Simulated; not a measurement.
# BeAsH (singlet): one geometry, many settings at distance As1–Be2 = 2.137 Å

What do other methods and options give for BeAsH (singlet) at this geometry, and how long do they take?

Computed with an electronic-structure code, Gaussian basis. Level: the settings change from run to run.

16 further runs of the same task are left out: 6 for a known fault of the program, 1 for a mislabelled method, 8 that didn't finish, 1 set aside as unsound or not needed.

## Step 1: What is computed

The geometry derives from a PBE0/def2-TZVP stationary point (not a proven minimum). One bond is set to the value named and the two fragments are kept rigid. No spin-orbit coupling is included. The filled d shell of As may be among the frozen orbitals whatever the setting's name suggests; the logs give the count.

3 atoms, charge 0, spin multiplicity 1.

Atoms are counted from 1 here; the program's logs count them from 0.

Bond lengths: As1–Be2 2.137 Å, Be2–H3 1.339 Å. Angles: As1–Be2–H3 180.0°.

## Step 2: CCSD on RHF/aug-cc-pVDZ

The input, in.yaml:

```yaml
crystal:
  periodic: [false, false, false]
  atoms:
    - {symbol: As, position_ang: [0.000000, 0.000000, 1.871100]}
    - {symbol: Be, position_ang: [0.000000, 0.000000, -0.266000]}
    - {symbol: H, position_ang: [0.000000, 0.000000, -1.605100]}
basis:
  gaussian: {orbitals: aug-cc-pVDZ}
magnetization: {spin_polarized: false}
correlation: {method: ccsd, electrons: valence, diis_vectors: 2}
output: {forces: true}
```

Run with:

```bash
dft run in.yaml --threads 1 --pin off --events-out ev --progress --plain --max-ram 2393MiB
```

What it wrote (excerpt; [...] marks lines left out):

```text
Functional definition: HF
  name "HF"
  cite "Fock, Z. Phys. 61, 126 (1930) doi:10.1007/BF01340294"
  parent pbe
[...]
719 factors; integrals over basis functions are off by at most 1.0e-3 eV
[...]
mean field -61207.16319593 eV, -2249.3217597451 hartree, gradient 6.3e-6 eV, S^2 0.000000; 5 other end points of the search recorded, 0 dependent functions left out; unrestricted orbitals would lower it
determinant -61207.16319593 eV, -2249.3217597451 hartree, with singles and doubles -61211.91147062 eV, -2249.4962556215 hartree
determinant -61192.23476381 eV, -2248.7731499836 hartree, with no singles and doubles
determinant -61207.16319593 eV, -2249.3217597451 hartree, with singles and doubles -61211.90672722 eV, -2249.4960813046 hartree
unrestricted determinant -61208.43729969 eV, -2249.3685821946 hartree, S^2 1.0213
9 core orbitals not correlated: weight in the atoms' cores, before any rotation towards them, 1.000 or more for the frozen orbitals, at most 0.000 for the correlated occupied ones
reference -61207.16319593 eV, -2249.3217597451 hartree; 10, 10 occupied and 49, 49 virtual orbitals, 719 factors
second order -3.87695692 eV of doubles, -0.00000000 eV of singles
cycle   1  -4.74444786 eV  change   -9.2e-4 eV  update   5.3e-3
[...]
cycle  26  -4.75470488 eV  change   -1.7e-6 eV  update   1.5e-6
[...]
Total energy: -61211.91790080 eV, -2249.4964919264 hartree
Atom 0 at     0.000000     0.000000     1.871100 Å, force     0.000000     0.000000     0.167565 eV/Å
Atom 1 at     0.000000     0.000000    -0.266000 Å, force     0.000000    -0.000000    -0.178582 eV/Å
Atom 2 at     0.000000     0.000000    -1.605100 Å, force     0.000000     0.000000     0.011017 eV/Å
Dipole moment:    -0.000000     0.000000     0.044785 e Å
```

Run time: 24 s. Hardware: 1 thread of Intel Xeon at 2.50GHz, shared host.

From the report: correlation -4.7547 eV; T1 0.009; largest double amplitude 0.22.

## Step 3: CCSD/def2-SVPD

Changes to in.yaml since step 2:

```diff
@@ -7,5 +7,7 @@
 basis:
-  gaussian: {orbitals: aug-cc-pVDZ}
+  gaussian: {orbitals: def2-SVPD, fitting: {mean_field: def2-universal-jkfit}}
 magnetization: {spin_polarized: false}
-correlation: {method: ccsd, electrons: valence, diis_vectors: 2}
+hamiltonian: {xc: {name: PBE0}}
+correlation: {method: ccsd, electrons: all}
+scf: {lower_state_search: off}
 output: {forces: true}
```

The command is unchanged.

What it wrote (excerpt; [...] marks lines left out):

```text
Functional definition: PBE0
  name "PBE0"
  cite "Adamo & Barone, J. Chem. Phys. 110, 6158 (1999) doi:10.1063/1.478522"
  cite "Perdew, Burke & Ernzerhof, Phys. Rev. Lett. 77, 3865 (1996) doi:10.1103/PhysRevLett.77.3865"
  parent pbe
[...]
335 factors; integrals over basis functions are off by at most 3.9e-1 eV
[...]
mean field -61240.08712867 eV, -2250.5316919566 hartree, gradient 1.7e-6 eV, S^2 0.000000; 0 other end points of the search recorded, 0 dependent functions left out; unrestricted orbitals would lower it
reference -61199.62108798 eV, -2249.0445923901 hartree; 19, 19 occupied and 39, 39 virtual orbitals, 335 factors
second order -7.85015088 eV of doubles, -0.23940836 eV of singles
cycle   1  -7.81715027 eV  change    2.6e-1 eV  update   7.9e-2
[...]
cycle  15  -8.25800966 eV  change    3.3e-6 eV  update   1.1e-6
[...]
Total energy: -61207.87909764 eV, -2249.3480686478 hartree
Atom 0 at     0.000000     0.000000     1.871100 Å, force     0.000000     0.000000     0.272567 eV/Å
Atom 1 at     0.000000     0.000000    -0.266000 Å, force    -0.000000    -0.000000    -0.446540 eV/Å
Atom 2 at     0.000000     0.000000    -1.605100 Å, force     0.000000     0.000000     0.173973 eV/Å
Dipole moment:     0.000000     0.000000     0.056233 e Å
Checks for a lower state left out: starts, cluster_reference, orbital_swaps, neighbouring_geometries, increment
```

It took 21 s on 1 thread of Intel Xeon at 2.50GHz, shared host.

From the report: correlation -8.2580 eV; T1 0.008; largest double amplitude 0.22. The orbitals are Kohn-Sham ones, so correlation energy and T1 don't compare with those on Hartree-Fock orbitals.

## Step 4: MP2 on RHF/def2-TZVP

Changes to in.yaml since step 3:

```diff
@@ -7,6 +7,5 @@
 basis:
-  gaussian: {orbitals: def2-SVPD, fitting: {mean_field: def2-universal-jkfit}}
+  gaussian: {orbitals: def2-TZVP}
 magnetization: {spin_polarized: false}
-hamiltonian: {xc: {name: PBE0}}
-correlation: {method: ccsd, electrons: all}
+correlation: {method: mp2, electrons: valence}
 scf: {lower_state_search: off}
```

Same command.

What it wrote (excerpt; [...] marks lines left out):

```text
Functional definition: HF
  name "HF"
  cite "Fock, Z. Phys. 61, 126 (1930) doi:10.1007/BF01340294"
  parent pbe
[...]
527 factors; integrals over basis functions are off by at most 1.1e-3 eV
[...]
mean field -61207.89271186 eV, -2249.3485689612 hartree, gradient 5.8e-6 eV, S^2 0.000000; 0 other end points of the search recorded, 0 dependent functions left out; unrestricted orbitals would lower it
9 core orbitals not correlated: weight in the atoms' cores, before any rotation towards them, 1.000 or more for the frozen orbitals, at most 0.000 for the correlated occupied ones
reference -61207.89271186 eV, -2249.3485689612 hartree; 10, 10 occupied and 54, 54 virtual orbitals, 527 factors
second order -8.01238520 eV of doubles, -0.00000000 eV of singles
[...]
Total energy: -61215.90509707 eV, -2249.6430186864 hartree
Atom 0 at     0.000000     0.000000     1.871100 Å, force    -0.000000    -0.000000     0.012502 eV/Å
Atom 1 at     0.000000     0.000000    -0.266000 Å, force     0.000000     0.000000    -0.112811 eV/Å
Atom 2 at     0.000000     0.000000    -1.605100 Å, force    -0.000000    -0.000000     0.100309 eV/Å
Dipole moment:    -0.000000    -0.000000     0.035300 e Å
Checks for a lower state left out: starts, cluster_reference, orbital_swaps, neighbouring_geometries, increment
```

Run time: 3 s. Hardware: 1 thread of Intel Xeon at 2.50GHz, shared host.

## Step 5: CCSDT/STO-3G

The input, in.yaml:

```yaml
crystal:
  periodic: [false, false, false]
  atoms:
    - {symbol: As, position_ang: [0.000000, 0.000000, 1.871100]}
    - {symbol: Be, position_ang: [0.000000, 0.000000, -0.266000]}
    - {symbol: H, position_ang: [0.000000, 0.000000, -1.605100]}
basis:
  gaussian: {orbitals: STO-3G}
magnetization: {spin_polarized: true, initial_magnetization: 0}
hamiltonian: {xc: {name: B3LYP}}
correlation: {method: ccsdt, electrons: valence}
scf: {lower_state_search: off}
```

Launched as before.

What it wrote (excerpt; [...] marks lines left out):

```text
Functional definition: B3LYP
  name "B3LYP"
  cite "Stephens, Devlin, Chabalowski & Frisch, J. Phys. Chem. 98, 11623 (1994) doi:10.1021/j100096a001"
  cite "Becke, Phys. Rev. A 38, 3098 (1988) doi:10.1103/PhysRevA.38.3098"
  cite "Lee, Yang & Parr, Phys. Rev. B 37, 785 (1988) doi:10.1103/PhysRevB.37.785"
  cite "Vosko, Wilk & Nusair, Can. J. Phys. 58, 1200 (1980) doi:10.1139/p80-159"
[...]
298 factors; integrals over basis functions are off by at most 4.3e-8 eV
[...]
mean field -60562.41188742 eV, -2225.6275861856 hartree, gradient 1.5e-6 eV, S^2 0.000000; 0 other end points of the search recorded, 0 dependent functions left out
9 core orbitals not correlated: weight in the atoms' cores, before any rotation towards them, 0.999 or more for the frozen orbitals, at most 0.000 for the correlated occupied ones
reference -60523.98806982 eV, -2224.2155369332 hartree; 10, 10 occupied and 5, 5 virtual orbitals, 298 factors
second order -1.27153079 eV of doubles, -0.14898528 eV of singles
cycle   1  -1.61430915 eV  change   -2.0e-1 eV  update   7.9e-2
[...]
cycle  25  -2.09554806 eV  change   -8.8e-7 eV  update   1.5e-6
WARN: these amplitudes may be one of several solutions (largest doubles amplitude 1.04, level shift 0.00 eV)
Total energy: -60526.08361788 eV, -2224.2925469041 hartree
Checks for a lower state left out: stability, starts, cluster_reference, orbital_swaps, neighbouring_geometries, increment
```

Run time: 6 s. Hardware: 1 thread of Intel Xeon at 2.50GHz, shared host.

From the report: ⟨S²⟩ of the determinant 0.000 (pure singlet: 0.00); correlation -2.0955 eV; T1 0.010; largest double amplitude 1.04. The orbitals are Kohn-Sham ones, so correlation energy and T1 don't compare with those on Hartree-Fock orbitals. The report flags that the cluster equations may have other roots.

## Step 6: HF/6-31G*

The input, in.yaml:

```yaml
crystal:
  periodic: [false, false, false]
  atoms:
    - {symbol: As, position_ang: [0.000000, 0.000000, 1.871100]}
    - {symbol: Be, position_ang: [0.000000, 0.000000, -0.266000]}
    - {symbol: H, position_ang: [0.000000, 0.000000, -1.605100]}
basis:
  gaussian: {orbitals: "6-31G*"}
magnetization: {spin_polarized: false}
hamiltonian: {xc: hf}
scf: {lower_state_search: off}
output: {orbitals: {seedname: orbitals}}
```

Same command.

What it wrote:

```text
Functional definition: HF
  name "HF"
  cite "Fock, Z. Phys. 61, 126 (1930) doi:10.1007/BF01340294"
  parent pbe
  exchange = exact_x
  correlation = 0
these checks for a lower state are left out or cut short: stability, starts, cluster_reference, orbital_swaps, neighbouring_geometries, increment
504 factors; integrals over basis functions are off by at most 9.7e-4 eV
mean field evaluation 1: about -61199.1701 eV, gradient 9.3e0 eV
mean field evaluation 2: about -61199.2660 eV, gradient 9.6e0 eV
mean field evaluation 4: about -61199.8819 eV, gradient 6.0e-1 eV
mean field evaluation 8: about -61199.8844 eV, gradient 6.8e-4 eV
mean field -61199.88439190 eV, -2249.0542686308 hartree, gradient 3.2e-6 eV, S^2 0.000000; 0 other end points of the search recorded, 0 dependent functions left out
reference -61199.88439190 eV, -2249.0542686308 hartree; 19, 19 occupied and 33, 33 virtual orbitals, 504 factors
Total energy: -61199.88439190 eV, -2249.0542686308 hartree
Checks for a lower state left out: stability, starts, cluster_reference, orbital_swaps, neighbouring_geometries, increment
```

Wall time 1.3 s (1 thread of Intel Xeon at 2.50GHz, shared host).

## Step 7: MP2 on RHF/cc-pVDZ

Changes to in.yaml since step 6:

```diff
@@ -7,6 +7,6 @@
 basis:
-  gaussian: {orbitals: "6-31G*"}
+  gaussian: {orbitals: cc-pVDZ}
 magnetization: {spin_polarized: false}
-hamiltonian: {xc: hf}
-scf: {lower_state_search: off}
-output: {orbitals: {seedname: orbitals}}
+correlation: {method: mp2, electrons: outside_noble_gas}
+accuracy: high
+scf: {lower_state_search: light}
```

Same command.

What it wrote (excerpt; [...] marks lines left out):

```text
Functional definition: HF
  name "HF"
  cite "Fock, Z. Phys. 61, 126 (1930) doi:10.1007/BF01340294"
  parent pbe
[...]
858 factors; integrals over basis functions are off by at most 4.8e-9 eV
[...]
mean field -61207.06843824 eV, -2249.3182774643 hartree, gradient 1.5e-8 eV, S^2 0.000000; 2 other end points of the search recorded, 0 dependent functions left out; unrestricted orbitals would lower it
unrestricted determinant -61208.34357292 eV, -2249.3651377995 hartree, S^2 1.0172
15 core orbitals not correlated: weight in the atoms' cores, before any rotation towards them, 1.000 or more for the frozen orbitals, at most 0.000 for the correlated occupied ones
reference -61207.06843824 eV, -2249.3182774643 hartree; 4, 4 occupied and 27, 27 virtual orbitals, 858 factors
second order -3.15297008 eV of doubles, -0.00000000 eV of singles
Total energy: -61210.22140832 eV, -2249.4341469776 hartree
```

It took 4.2 s on 1 thread of Intel Xeon at 2.50GHz, shared host.

## Step 8: CCSD/STO-3G

The input, in.yaml:

```yaml
crystal:
  periodic: [false, false, false]
  atoms:
    - {symbol: As, position_ang: [0.000000, 0.000000, 1.871100]}
    - {symbol: Be, position_ang: [0.000000, 0.000000, -0.266000]}
    - {symbol: H, position_ang: [0.000000, 0.000000, -1.605100]}
basis:
  gaussian: {orbitals: STO-3G, fitting: {mean_field: def2-universal-jkfit}}
magnetization: {spin_polarized: true, initial_magnetization: 0}
hamiltonian: {xc: {name: B3LYP}}
correlation: {method: ccsd, electrons: outside_noble_gas}
accuracy: high
```

Same command.

What it wrote (excerpt; [...] marks lines left out):

```text
Functional definition: B3LYP
  name "B3LYP"
  cite "Stephens, Devlin, Chabalowski & Frisch, J. Phys. Chem. 98, 11623 (1994) doi:10.1021/j100096a001"
  cite "Becke, Phys. Rev. A 38, 3098 (1988) doi:10.1103/PhysRevA.38.3098"
  cite "Lee, Yang & Parr, Phys. Rev. B 37, 785 (1988) doi:10.1103/PhysRevB.37.785"
  cite "Vosko, Wilk & Nusair, Can. J. Phys. 58, 1200 (1980) doi:10.1139/p80-159"
[...]
335 factors; integrals over basis functions are off by at most 1.7e-2 eV
[...]
mean field -60563.45232298 eV, -2225.6658214872 hartree, gradient 4.6e-9 eV, S^2 1.000004; 7 other end points of the search recorded, 0 dependent functions left out
15 core orbitals not correlated: weight in the atoms' cores, before any rotation towards them, 0.996 or more for the frozen orbitals, at most 0.000 for the correlated occupied ones
reference -60525.25232394 eV, -2224.2619974152 hartree; 4, 4 occupied and 5, 5 virtual orbitals, 335 factors
second order -0.94578437 eV of doubles, -0.09012445 eV of singles
cycle   1  -1.21169201 eV  change   -1.8e-1 eV  update   5.9e-2
[...]
cycle  27  -1.81373187 eV  change   1.4e-10 eV  update  4.8e-11
WARN: the results are in doubt because among natural orbitals full CI differs from the method by +1.068 eV
Total energy: -60527.06605580 eV, -2224.3286508319 hartree
In doubt: among natural orbitals full CI differs from the method by +1.068 eV
```

It took 15 s on 1 thread of Intel Xeon at 2.50GHz, shared host.

From the report: ⟨S²⟩ of the determinant 1.000 (pure singlet: 0.00); correlation -1.8137 eV; T1 0.019; largest double amplitude 0.74. The determinant is far from a pure spin state, so its energy mixes those of several spin states (harmless only where they are near-degenerate, as at dissociation). The orbitals are Kohn-Sham ones, so correlation energy and T1 don't compare with those on Hartree-Fock orbitals. The program marks this result as in doubt; its last lines say why.

## Step 9: CCSD(T) on RHF/cc-pVTZ

The input, in.yaml:

```yaml
crystal:
  periodic: [false, false, false]
  atoms:
    - {symbol: As, position_ang: [0.000000, 0.000000, 1.871100]}
    - {symbol: Be, position_ang: [0.000000, 0.000000, -0.266000]}
    - {symbol: H, position_ang: [0.000000, 0.000000, -1.605100]}
basis:
  gaussian: {orbitals: cc-pVTZ}
magnetization: {spin_polarized: false}
correlation: {method: ccsd_t, electrons: outside_noble_gas}
accuracy: high
```

Same command.

What it wrote (excerpt; [...] marks lines left out):

```text
Functional definition: HF
  name "HF"
  cite "Fock, Z. Phys. 61, 126 (1930) doi:10.1007/BF01340294"
  parent pbe
[...]
1149 factors; integrals over basis functions are off by at most 4.7e-9 eV
[...]
mean field -61209.11588423 eV, -2249.3935197164 hartree, gradient 2.0e-8 eV, S^2 0.000000; 5 other end points of the search recorded, 0 dependent functions left out; unrestricted orbitals would lower it
[...]
determinant -61209.11588423 eV, -2249.3935197164 hartree, with singles and doubles -61214.12184449 eV, -2249.5774853630 hartree
determinant -61205.40392695 eV, -2249.2571078027 hartree, with singles and doubles -61210.49936060 eV, -2249.4443615353 hartree
unrestricted determinant -61210.42031521 eV, -2249.4414566710 hartree, S^2 1.0246
15 core orbitals not correlated: weight in the atoms' cores, before any rotation towards them, 1.000 or more for the frozen orbitals, at most 0.000 for the correlated occupied ones
reference -61209.11588423 eV, -2249.3935197164 hartree; 4, 4 occupied and 68, 68 virtual orbitals, 1149 factors
second order -4.01020206 eV of doubles, -0.00000000 eV of singles
cycle   1  -4.90193760 eV  change   -2.2e-1 eV  update   2.1e-2
[...]
cycle  28  -4.91781889 eV  change  -4.1e-12 eV  update  1.1e-10
perturbative correction -0.21226991 eV, -0.0078007755 hartree
Total energy: -61214.24597304 eV, -2249.5820470029 hartree
```

It took 23 s on 1 thread of Intel Xeon at 2.50GHz, shared host; peak memory 0.3 GiB.

From the report: correlation -5.1301 eV; T1 0.013; largest double amplitude 0.22.

## Step 10: The runs in one table

 † marks a result that the program doubts.

```
                             level         correlated  functions  energy (eV)   time
           CCSD on RHF/aug-cc-pVDZ            valence         68  -61211.9179   24 s
 CCSD/def2-SVPD (on PBE0 orbitals)                all         58  -61207.8791   21 s
              MP2 on RHF/def2-TZVP            valence         73  -61215.9051    3 s
CCSDT/STO-3G (on B3LYP orbitals) †            valence         24  -60526.0836    6 s
                         HF/6-31G*                            52  -61199.8844  1.3 s
                MP2 on RHF/cc-pVDZ  outside noble gas         46  -61210.2214  4.2 s
 CCSD/STO-3G (on B3LYP orbitals) †  outside noble gas         24  -60527.0661   15 s
            CCSD(T) on RHF/cc-pVTZ  outside noble gas         87  -61214.2460   23 s
```

## Step 11: Summary of results

| quantity | value |
| --- | --- |
| runs | 8 |
| quickest | HF/6-31G*, 1.3 s |
| slowest | CCSD on RHF/aug-cc-pVDZ, 24 s |

In words: Total energies in different bases, with other cores or another treatment of relativity can't be set against each other. CCSD on RHF/aug-cc-pVDZ took 18 times as long as HF/6-31G*; the jobs differ in more than the method.
